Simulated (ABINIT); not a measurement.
# TaF3 in ABINIT: the effect of functional

The system is TaF3.

```xyz
4
Lattice="3.9012 0.0000 0.0000 0.0000 3.9012 0.0000 0.0000 0.0000 3.9012" Properties=species:S:1:pos:R:3 pbc="T T T"
Ta    0.0000    0.0000    0.0000
F     0.0000    0.0000    1.9506
F     0.0000    1.9506    0.0000
F     1.9506    0.0000    0.0000
```

Alike in all runs:

```yaml
Program: ABINIT 10.8.3 (patched build)
Task: band structure
Potentials_or_basis: JTH PAW PBE v2.0
Cutoff: 762 eV
k_mesh: 7 × 7 × 7
Occupations: fermi-dirac, width 0.05 eV
Spin: no spin polarisation
```

Q: One run gave: pressure 19.2 GPa. Which functional did it use?
A. PBEsol
B. PBE
C. r2SCAN
D. SCAN
E. BLYP

A: D.

```tsv
functional	pressure (GPa)
PBE	24.7
LDA	14.8
PBEsol	19.9
RPBE	28.3
BLYP	28.0
AM05	20.4
r2SCAN	21.2
SCAN	19.2
revPBE	27.6
PW91	24.2
WC	20.3
```

Caveats: the atomic spheres overlap; the PAW data sets were made with another functional, which shifts forces and pressure a little (some runs); the pressure on the cell as given is tens of GPa (some runs).

Cost: 11 timed runs behind this (inputs of 4 atoms) took 2.1 to 6.6 min of wall time each (median 2.6 min), on one thread of Arm Neoverse V1. The hosts were shared, so the times are rough.
